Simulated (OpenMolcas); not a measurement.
# CH4BFO2 (SMILES COB(O)F), step by step, part 3 of 3

OpenMolcas 26.06. Earlier steps stand in the parts before.

## Step 6: An energy scan at MC-PDFT[tPBE](2,2)/ANO-RCC-VDZP (DKH2, RICD fitting) (run 5)

The input, step5.inp:

```
>>> COPY $CurrDir/step2.RasOrb $Project.RasOrb
>>> ForEach K in (1, 2, 3, 4, 5, 6, 7, 8, 9)

&GATEWAY
  COORD = $CurrDir/point$K.xyz
  BASIS = ANO-RCC-VDZP
  GROUP = NoSym
  RICD

&SEWARD

&RASSCF
  FILEORB = $Project.RasOrb
  SPIN = 1
  NACTEL = 2 0 0
  INACTIVE = 19
  RAS2 = 2
  ORBLISTING = Nothing
  ORBAPPEAR = Compact

&MCPDFT
  KSDFT = T:PBE
>>> EndDo
```

Launch:

```sh
$ export MOLCAS_MEM=1860
$ pymolcas step5.inp > step5.log
```

Log:

```text
--- Start Module: gateway ---

                                              &GATEWAY

                       available to each process: 1.9 GB of memory, 1 thread

++    Symmetry information:
      ---------------------

                    Character Table for C1

                             E
                    a        1  x, y, xy, Rz, z, xz, Ry, yz, Rx, I
--

++    Basis set information:
      ----------------------

      Basis set label: C.ANO-RCC...3S2P1D.

      Electronic valence basis set:
      ------------------
      Associated Effective Charge   6.000000 au
      Associated Actual Charge      6.000000 au
      Nuclear Model: Point charge

      Shell  nPrim  nBasis  Cartesian Spherical Contaminant
         s      14       3        X
         p       9       2        X
         d       4       1                 X

      Basis set label: O.ANO-RCC...3S2P1D.

      Electronic valence basis set:
      ------------------
      Associated Effective Charge   8.000000 au
      Associated Actual Charge      8.000000 au
      Nuclear Model: Point charge

      Shell  nPrim  nBasis  Cartesian Spherical Contaminant
         s      14       3        X
         p       9       2        X
         d       4       1                 X

      Basis set label: B.ANO-RCC...3S2P1D.

      Electronic valence basis set:
      ------------------
      Associated Effective Charge   5.000000 au
      Associated Actual Charge      5.000000 au
      Nuclear Model: Point charge

      Shell  nPrim  nBasis  Cartesian Spherical Contaminant
         s      14       3        X
         p       9       2        X
         d       5       1                 X

      Basis set label: O.ANO-RCC...3S2P1D.

      Electronic valence basis set:
      ------------------
      Associated Effective Charge   8.000000 au
      Associated Actual Charge      8.000000 au
      Nuclear Model: Point charge

      Shell  nPrim  nBasis  Cartesian Spherical Contaminant
         s      14       3        X
         p       9       2        X
         d       4       1                 X

      Basis set label: F.ANO-RCC...3S2P1D.

      Electronic valence basis set:
      ------------------
      Associated Effective Charge   9.000000 au
      Associated Actual Charge      9.000000 au
      Nuclear Model: Point charge

      Shell  nPrim  nBasis  Cartesian Spherical Contaminant
         s      14       3        X
         p       9       2        X
         d       4       1                 X

      Basis set label: H.ANO-RCC...2S1P.

      Electronic valence basis set:
      ------------------
      Associated Effective Charge   1.000000 au
      Associated Actual Charge      1.000000 au
      Nuclear Model: Point charge

      Shell  nPrim  nBasis  Cartesian Spherical Contaminant
         s       8       2        X
         p       4       1        X
--

++    Molecular structure info:
      -------------------------

                    ************************************************
                    **** Cartesian Coordinates / bohr, angstrom ****
                    ************************************************

     Center  Label                x              y              z                     x              y              z
        1      C1              -1.126863       0.841864      -1.926850             -0.596310       0.445495      -1.019645
        2      O2              -0.820160       1.216596       0.700814             -0.434010       0.643795       0.370855
        3      B3               0.705605      -0.247375       2.108471              0.373390      -0.130905       1.115755
[... 5 lines of this table left out ...]
        9      H9               2.962524      -2.967059       2.237436              1.567700      -1.570100       1.184000

                    ***************************************
                    *    InterNuclear Distances / bohr    *
                    ***************************************

               1 C1            2 O2            3 B3            4 O4            5 F5            6 H6
    1 C1       0.000000
    2 O2       2.671911        0.000000
    3 B3       4.563792        2.540210        0.000000
    4 O4       5.353988        4.486040        2.572436        0.000000
[... 4 lines of this table left out ...]
    9 H9       6.969379        5.845757        3.536523        1.630833        4.512334        8.328154

               7 H7            8 H8            9 H9
    7 H7       0.000000
    8 H8       3.365660        0.000000
    9 H9       6.102027        8.353512        0.000000

                    *******************************************
                    *    InterNuclear Distances / angstrom    *
                    *******************************************

               1 C1            2 O2            3 B3            4 O4            5 F5            6 H6
    1 C1       0.000000
    2 O2       1.413915        0.000000
    3 B3       2.415054        1.344221        0.000000
    4 O4       2.833208        2.373910        1.361274        0.000000
[... 4 lines of this table left out ...]
    9 H9       3.688037        3.093441        1.871448        0.863000        2.387824        4.407069

               7 H7            8 H8            9 H9
    7 H7       0.000000
    8 H8       1.781030        0.000000
    9 H9       3.229053        4.420488        0.000000

[... 171 lines left out ...]
      Convergence after 14 iterations
[... 12 lines left out ...]
      conf/sym  11     Coeff  Weight
[... 14 lines left out ...]
      RASSCF energy for state  1                   -314.55691466
[... 42 lines left out ...]
      Dipole Moment (debye):
[... 107 lines left out ...]
      Wave function energy weight                0.00
[... 308 lines left out ...]
      Nuclear repulsion energy =  174.22361349
[... 89 lines left out ...]
      printout of CI-coefficients larger than  0.05 for root  1
[... 9 lines left out ...]
      *                                                    Final results                                                     *
[... 19 lines left out ...]
::    RASSCF root number  1 Total energy:   -314.56924079
[... 81 lines left out ...]
      Spin density orbitals for root   1 are written to the SPDORB.1 file
[... 117 lines left out ...]
      Total MCPDFT energy for state   1                                  -315.77190559
[... 325 lines left out ...]
      Convergence after 14 iterations
[... 12 lines left out ...]
      conf/sym  11     Coeff  Weight
[... 14 lines left out ...]
      RASSCF energy for state  1                   -314.56270226
[... 42 lines left out ...]
      Dipole Moment (debye):
[... 107 lines left out ...]
      Wave function energy weight                0.00
[... 308 lines left out ...]
      Nuclear repulsion energy =  173.00219489
[... 89 lines left out ...]
      printout of CI-coefficients larger than  0.05 for root  1
[... 9 lines left out ...]
      *                                                    Final results                                                     *
[... 19 lines left out ...]
::    RASSCF root number  1 Total energy:   -314.53738130
[... 81 lines left out ...]
      Spin density orbitals for root   1 are written to the SPDORB.1 file
[... 117 lines left out ...]
      Total MCPDFT energy for state   1                                  -315.74099299
[... 325 lines left out ...]
      Convergence after 15 iterations
[... 12 lines left out ...]
      conf/sym  11     Coeff  Weight
[... 14 lines left out ...]
      RASSCF energy for state  1                   -314.49683128
[... 42 lines left out ...]
      Dipole Moment (debye):
[... 107 lines left out ...]
      Wave function energy weight                0.00
[... 305 lines left out ...]
      Nuclear repulsion energy =  171.51247475
[... 89 lines left out ...]
      printout of CI-coefficients larger than  0.05 for root  1
[... 9 lines left out ...]
      *                                                    Final results                                                     *
[... 19 lines left out ...]
::    RASSCF root number  1 Total energy:   -314.45402636
[... 81 lines left out ...]
      Spin density orbitals for root   1 are written to the SPDORB.1 file
[... 117 lines left out ...]
      Total MCPDFT energy for state   1                                  -315.64898020
[... 322 lines left out ...]
      Convergence after 13 iterations
[... 12 lines left out ...]
      conf/sym  11     Coeff  Weight
[... 14 lines left out ...]
      RASSCF energy for state  1                   -314.42259730
[... 42 lines left out ...]
      Dipole Moment (debye):
[... 107 lines left out ...]
      Wave function energy weight                0.00
[... 305 lines left out ...]
      Nuclear repulsion energy =  170.02834802
[... 89 lines left out ...]
      printout of CI-coefficients larger than  0.05 for root  1
[... 9 lines left out ...]
      *                                                    Final results                                                     *
[... 19 lines left out ...]
::    RASSCF root number  1 Total energy:   -314.40589672
[... 81 lines left out ...]
      Spin density orbitals for root   1 are written to the SPDORB.1 file
[... 117 lines left out ...]
      Total MCPDFT energy for state   1                                  -315.57755029
[... 323 lines left out ...]
      Convergence after 12 iterations
[... 12 lines left out ...]
      conf/sym  11     Coeff  Weight
[... 14 lines left out ...]
      RASSCF energy for state  1                   -314.40051517
[... 42 lines left out ...]
      Dipole Moment (debye):
[... 11 lines left out ...]
      LoProp population analysis for root number:  1
      -----------------------------------------------

++    LoProp analysis:
      ----------------

++    Static properties:
      ------------------

      LoProp Charges per center

                   C1       O2       B3       O4       F5       H6       H7       H8       H9
      Nuclear      6.0000   8.0000   5.0000   8.0000   9.0000   1.0000   1.0000   1.0000   1.0000
      Electronic  -6.0333  -8.4528  -4.2089  -8.2618  -9.3558  -0.8931  -0.9081  -0.8927  -0.9936

      Total       -0.0333  -0.4528   0.7911  -0.2618  -0.3558   0.1069   0.0919   0.1073   0.0064
--

      Natural Bond Order analysis for root number:  1

++    Natural Bond Order analysis
      ---------------------------
      Based on LoProp computed density
      -------------------------------------------------------------------------------------
      Atom A       Atom B       Bond Order
      -------------------------------------------------------------------------------------
      NBO located      0.997 non-bonded electrons on atom C1
      NBO located      0.999 non-bonded electrons on atom O2
      NBO located      0.990 non-bonded electrons on atom B3
      NBO located      0.999 non-bonded electrons on atom O4
      NBO located      0.999 non-bonded electrons on atom F5
      NBO located      1.011 non-bonded electrons on atom F5
      NBO located      0.979 non-bonded electrons on atom F5
      The remaining   15.423 electrons are to be considered as diffuse
--

--

      Average orbitals are written to the RASORB file
      Natural orbitals for root   1 are written to the RASORB.1 file
      Spin density orbitals for root   1 are written to the SPDORB.1 file

--- Stop Module: rasscf /rc=_RC_ALL_IS_WELL_ ---
--- Module rasscf spent 1 second ---

--- Start Module: mcpdft ---

                                              &MCPDFT

                       available to each process: 1.9 GB of memory, 1 thread

 ###############################################################################
 ###    WARNING: Deprecation warning: KSDF should be replaced                ###
 ###    with FUNC keyword                                                    ###
 ###############################################################################

++    Wave function specifications:
      -----------------------------

      Number of closed shell electrons          38
      Number of electrons in active shells       2
      Max number of holes in RAS1 space          0
      Max nr of electrons in RAS3 space          0
      Number of inactive orbitals               19
      Number of active orbitals                  2
      Number of secondary orbitals              69
      Spin quantum number                      0.0
      State symmetry                             1
      Number of CSFs                             3
      Number of RASSCF root(s) available         1
--

++    Orbital specifications:
      -----------------------

      Symmetry species                           1
                                                 a
      Frozen orbitals                            0
      Inactive orbitals                         19
      Active orbitals                            2
      RAS1 orbitals                              0
      RAS2 orbitals                              2
      RAS3 orbitals                              0
      Secondary orbitals                        69
      Deleted orbitals                           0
      Number of basis functions                 90
--

++    MCPDFT specifications:
      ----------------------

      Cholesky decomposition                     On
      Type of calculation                        MC-PDFT
      On-Top Functional                          T:PBE
      Exchange scaling factor                    1.00
      Correlation scaling factor                 1.00
      Wave function energy weight                0.00
--

      Numerical integration parameters
      --------------------------------
      Radial quadrature type:                         MHL
      Size of radial grid:                            75
      Lebedev angular grid:                           29
      Angular grid pruned with the crowding factor:  3.00E+00
                                 and fading factor:  6.00E+00
      Screening threshold for integral computation:   1.00E-11
      Radial quadrature accuracy:                     1.00E-25
      Maximum batch size:                             128
      AO values are stored on disk

++    DFT functional specifications:
      ------------------------------
      Using Libxc version: 6.2.2
      Please cite the following reference:
      S. Lehtola, C. Steigemann, M. J.T. Oliveira, and M. A.L. Marques.,  SoftwareX 7, 1–5 (2018) doi:10.1016/j.softx.2017.11.002

      * Perdew, Burke & Ernzerhof
        - J. P. Perdew, K. Burke, and M. Ernzerhof.,  Phys. Rev. Lett. 77, 3865 (1996) doi:10.1103/PhysRevLett.77.3865
        - J. P. Perdew, K. Burke, and M. Ernzerhof.,  Phys. Rev. Lett. 78, 1396 (1997) doi:10.1103/PhysRevLett.78.1396
      * Perdew, Burke & Ernzerhof
        - J. P. Perdew, K. Burke, and M. Ernzerhof.,  Phys. Rev. Lett. 77, 3865 (1996) doi:10.1103/PhysRevLett.77.3865
        - J. P. Perdew, K. Burke, and M. Ernzerhof.,  Phys. Rev. Lett. 78, 1396 (1997) doi:10.1103/PhysRevLett.78.1396
--
   File JOBOLD not found -- use JOBIPH.
      The MO-coefficients are taken from the file:
      JOBIPH
 Reference MC-SCF energies taken from JOBIPH

++    MC-PDFT RESULTS, STATE 0001
      ---------------------------

      MCSCF reference energy                                             -314.40051517

      Integrated total density:                                                 40.000
      Integrated alpha density before functional transformation:                20.000
      Integrated  beta density before functional transformation:                20.000
      Integrated alpha density  after functional transformation:                20.974
      Integrated  beta density  after functional transformation:                19.026
      Integrated alpha tau     before functional transformation:                 0.000
      Integrated  beta tau     before functional transformation:                 0.000
      Integrated alpha tau      after functional transformation:                 0.000
      Integrated  beta tau      after functional transformation:                 0.000
      NOTE:
      Densities after transformation are intermediate quantities
      and should not be interpreted as real spin densities

      Exchange energy scaling factor                                          1.000000
      Correlation energy scaling factor                                       1.000000

      Integrated alpha exchange energy                                      -19.032712
      Integrated beta  exchange energy                                      -18.039984
      Integrated  correlation   energy                                       -1.295513

      Nuclear Repulsion energy                                            169.15838497
      CASSCF contribution energy                                         -277.19941064
      On-top energy                                                       -38.36820952

      Total MCPDFT energy for state   1                                  -315.56762015
--

::    MCPDFT root number  1 Total energy:   -315.56762015

--- Stop Module: mcpdft /rc=_RC_ALL_IS_WELL_ ---

>>> END FOREACH

.##################.
.# Happy landing! #.
.##################.

    Timing: Wall=43.13 User=39.68 System=2.29
```

It took 44 s on 1 thread of AMD EPYC 9R45 (Zen 5), shared host; peak memory 0.085 GiB.

The scan, from its lowest point:

```tsv
H9–O4 (Å)	energy (kJ/mol)
0.863	35.4
0.959	0.0
1.055	15.2
1.199	81.2
1.391	192.7
1.631	322.7
1.919	436.8
2.303	510.3
2.878	536.4
```

## Step 7: Outcome

The summary covers parts 1 to 3.

```
                                                         quantity          value
                               run 1, HF/ANO-RCC-MB: total energy  -314.14109 Eh
                              run 1, HF/ANO-RCC-MB: dipole moment         2.01 D
                                run 1, HF/ANO-RCC-MB: HOMO energy      -13.77 eV
                                run 1, HF/ANO-RCC-MB: LUMO energy        5.34 eV
                              run 1, HF/ANO-RCC-MB: HOMO–LUMO gap       19.11 eV
                    run 2, CASSCF(2,2)/ANO-RCC-VDZP: total energy  -314.56924 Eh
  run 2, CASSCF(2,2)/ANO-RCC-VDZP: dipole moment (CASSCF density)         2.02 D
       run 3, CASPT2(2,2)/ANO-RCC-VDZP: lowest energy of the scan  -315.34604 Eh
    run 4, SC-NEVPT2(2,2)/ANO-RCC-VDZP: lowest energy of the scan  -315.34598 Eh
run 5, MC-PDFT[tPBE](2,2)/ANO-RCC-VDZP: lowest energy of the scan  -315.77191 Eh
```
